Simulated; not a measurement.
# A C(100) slab cut from the Fd-3m phase: a line through an energy map

Program: an electronic-structure code. Level of theory: DFT LDA, scalar-relativistic, plane waves, PAW. These are calculated values, not measurements.

## Step 1: The system as given

Symmetry: Pm, No. 6, monoclinic system. The conventional cell has a = 4.995 Å, b = 2.497 Å, c = 20.566 Å, α = 90.00°, β = 90.00°, γ = 90.00°. C (site symmetry m) has 2 H at 1.04 Å as nearest neighbours. C (site symmetry m) has 4 C at 1.53 Å as nearest neighbours. C (site symmetry m) has 4 C at 1.50 to 1.53 Å as nearest neighbours. C (site symmetry m) is surrounded by 4 C at 1.52 to 1.53 Å.

Structure file:

```cif
data_structure
_symmetry_space_group_name_H-M 'P 1'
_symmetry_Int_Tables_number 1
_cell_length_a 2.4973
_cell_length_b 4.9946
_cell_length_c 20.5659
_cell_angle_alpha 90.000
_cell_angle_beta 90.000
_cell_angle_gamma 90.000
_cell_volume 256.52
loop_
_atom_site_label
_atom_site_type_symbol
_atom_site_fract_x
_atom_site_fract_y
_atom_site_fract_z
_atom_site_occupancy
C1 C 0.00000 0.25000 0.22622 1
C2 C 0.00000 0.75000 0.22622 1
C3 C 0.00000 0.50000 0.26915 1
C4 C 0.00000 0.00000 0.26915 1
C5 C 0.50000 0.50000 0.31208 1
C6 C 0.50000 0.00000 0.31208 1
C7 C 0.50000 0.75000 0.35502 1
C8 C 0.50000 0.25000 0.35502 1
C9 C 0.00000 0.75354 0.39559 1
C10 C 0.00000 0.24600 0.39701 1
C11 C 0.00000 0.99131 0.44206 1
C12 C 0.00000 0.50518 0.43423 1
C13 C 0.50000 0.98731 0.48649 1
C14 C 0.50000 0.51153 0.47372 1
C15 C 0.50000 0.25375 0.51896 1
C16 C 0.50000 0.72278 0.53002 1
C17 C 0.00000 0.36178 0.54078 1
C18 C 0.00000 0.62275 0.57525 1
H1 H 0.71561 0.25043 0.18907 1
H2 H 0.28439 0.25043 0.18907 1
H3 H 0.28439 0.74957 0.18907 1
H4 H 0.71561 0.74957 0.18907 1
```

This is the start of the line's first point, built on a substrate relaxed beforehand with the same method.

## Step 2: The scan

Atoms count from 1 in the order of the input.

Two atoms of the surface dimers are held at set heights.

- height of C17 above its place in the flat dimer: 7 values from −0.431 to 0.417 Å
- height of C18 above its place in the flat dimer: 7 values from −0.431 to 0.417 Å

Relaxed at each point: all atoms of the upper layers, but for the two heights. Points are written as (first, second).

## Step 3: The run at (−0.431 Å, 0.278 Å)

input.yaml reads:

```yaml
crystal:
  lattice:
    - [2.497315497, 0.0, 0.0]
    - [0.0, 4.9946309939, 0.0]
    - [0.0, 0.0, 20.5658806949]
  atoms:
    - { symbol: C, position: [0.0, 0.25, 0.2262196243] }
    - { symbol: C, position: [0.0, 0.75, 0.2262196243] }
    - { symbol: C, position: [0.0, 0.5, 0.2691516229] }
    - { symbol: C, position: [0.0, 0.0, 0.2691516229] }
    - { symbol: C, position: [0.5, 0.5, 0.3120836215] }
    - { symbol: C, position: [0.5, 0.0, 0.3120836215] }
    - { symbol: C, position: [0.5, 0.75, 0.3550156201] }
    - { symbol: C, position: [0.5, 0.25, 0.3550156201] }
    - { symbol: C, position: [0.0, 0.7535359421, 0.3955948174] }
    - { symbol: C, position: [0.0, 0.2459969666, 0.3970121083] }
    - { symbol: C, position: [0.0, -0.0086876074, 0.4420616401] }
    - { symbol: C, position: [0.0, 0.505182255, 0.4342294429] }
    - { symbol: C, position: [0.5, -0.0126906022, 0.4864919346] }
    - { symbol: C, position: [0.5, 0.511531504, 0.4737205484] }
    - { symbol: C, position: [0.5, 0.2537452222, 0.5189566617] }
    - { symbol: C, position: [0.5, 0.7227773956, 0.5300176299] }
    - { symbol: C, position: [0.0, 0.3617849717, 0.5407756523] }
    - { symbol: C, position: [0.0, 0.6227525137, 0.5752502274] }
    - { symbol: H, position: [-0.2843917683, 0.2504266612, 0.1890712551] }
    - { symbol: H, position: [0.2843917683, 0.2504266612, 0.1890712551] }
    - { symbol: H, position: [0.2843917683, 0.7495733388, 0.1890712551] }
    - { symbol: H, position: [-0.2843917683, 0.7495733388, 0.1890712551] }
basis:
  ecutwfc: 420
kpoints:
  mp_grid: { grid: [10, 5, 1] }
hamiltonian:
  xc: lda
scf:
  occupations: { method: gaussian, width: 0.05 }
output:
  forces: true
  eigenvalues: true
relax:
  adjacent_minimum: "off"
  f_tol: 0.03
  max_steps: 30
  constraints:
    - { sites: [0, 1, 2, 3, 4, 5, 6, 7, 18, 19, 20, 21] }
    - { sites: [16, 17], fix: z }
efield:
  axis: 3
  dipole_correction: true
  ramp_width: 0.04
```

Command:

```console
$ dft run input.yaml --threads 4 --pin off --max-ram 12288MiB --backend cpu --events-out ev --progress --plain --runs-dir out
```

What time and memory should one allow on 4 threads of Arm Neoverse V2, shared host?

About 28 s, with a peak of 0.7 GiB.
